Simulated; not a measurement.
# GaFe: what a guessed cell relaxes into

Where does this trial cell of GaFe go when cell and atoms are let free?

Method: DFT PBE, scalar-relativistic, plane waves, PAW.

**1. Starting point**

The structure is cubic, space group F-43m (No. 216). Conventional cell: a = 5.245 Å, b = 5.245 Å, c = 5.245 Å, α = 90.00°, β = 90.00°, γ = 90.00°. Around Ga (site symmetry -43m) lie 4 Fe at 2.27 Å. Fe (site symmetry -43m) has 4 Ga at 2.27 Å as nearest neighbours.

Coordinates:

```
CELL_PARAMETERS angstrom
0.00000 2.62260 2.62260
2.62260 0.00000 2.62260
2.62260 2.62260 0.00000
ATOMIC_POSITIONS crystal
Ga 0.00000 0.00000 0.00000
Fe 0.25000 0.25000 0.25000
```

Recipe of the guess: species swapped into a database cell of CdTe (F-43m, No. 216), with Ga on the Cd sites and Fe on the Te sites. Its size is a rough estimate.

**2. Probe: one point on a coarse mesh**

Contents of input.yaml:

```yaml
crystal:
  lattice:
    - [0.0, 2.62260443, 2.62260443]
    - [2.62260443, 0.0, 2.62260443]
    - [2.62260443, 2.62260443, 0.0]
  atoms:
    - { symbol: Ga, position: [0.0, 0.0, 0.0] }
    - { symbol: Fe, position: [0.25, 0.25, 0.25], spin: 4.0 }
basis:
  ecutwfc: 420
kpoints:
  mp_grid: { grid: [6, 6, 6] }
hamiltonian:
  xc: pbe
scf:
  occupations: { method: gaussian, width: 0.1 }
  lower_state_search: "off"
output:
  forces: true
  stress: true
  eigenvalues: true
  populations: true
magnetization:
  spin_polarized: true
```

Launch:

```console
$ dft run input.yaml --threads 1 --pin off --max-ram 2560MiB --backend cpu --events-out ev --progress --plain --runs-dir out
```

What it wrote, shortened:

```text
[...]
SCF converged after 13 iterations
Magnetization: 2.2422 μB (15.6211 up, 13.3789 down)
Absolute magnetization: 2.6316 μB (∫|ρ↑−ρ↓|, with the PAW one-centre terms)
Spin contamination: 0.1133 ħ² per cell (⟨S²⟩ above its minimum at these occupations)
Per-site moments (μB) at R_I (Å): [(-0.059019118464491725, 0.9368873499387633), (2.2545034692768127, 0.9368873499387633)]
Free energy (F): -8261.315808 eV
[...]
E sigma→0 (E₀):  -8261.312352 eV
Entropy (-TS):   -0.006913 eV (-3.456 meV/atom)
Fermi energy:    9.940466 eV
[...]
--- Forces (eV/Å), atoms counted from 1 ---
  atom   1  Ga     0.00000000    -0.00000000    -0.00000000
  atom   2  Fe    -0.00000000     0.00000000     0.00000000
[...]
--- Stress (GPa, compression-positive) ---
       13.255956       0.000000       0.000000
        0.000000      13.255956      -0.000000
        0.000000      -0.000000      13.255956
  P = ⅓ Tr σ = 13.2560 GPa (132.560 kbar)
--- Band table (eV; the first three rows and the last of 32) ---
  k-point 0 ↑: bands = ["-78.1804", "-44.2740", "-44.2740", "-44.2740", "-4.4182", "-4.4182", "-4.4182", "-4.3566", "-4.3566", "0.9398", "7.1903", "7.1903", "7.1903", "7.6086", "7.6086", "17.5447", "17.5447", "17.5447", "18.9490", "18.9490", "18.9490"]
[...]
--- Löwdin populations: 2 sites ---
  site symbol       q [e]    m [muB]
     0     Ga     13.4931    -0.2364
     1     Fe     15.4164     2.4773
  spilling = 0.003120 (of n_electrons = 29.000000)
```

Run time: 3.4 s. Hardware: 1 thread of Arm Neoverse V2, shared host; peak memory 0.3 GiB.

Per atom:

| atom | moment in the atom's sphere (μB) | Löwdin electrons |
| --- | --- | --- |
| Ga1 | -0.06 | 13.49 |
| Fe2 | 2.25 | 15.42 |

From the probe: pressure 13.3 GPa, largest force 0.00 eV/Å, gap on this mesh none (metal). A guess like this is first relaxed loosely on the coarse mesh.

(Part 1 of 4 ends here.)
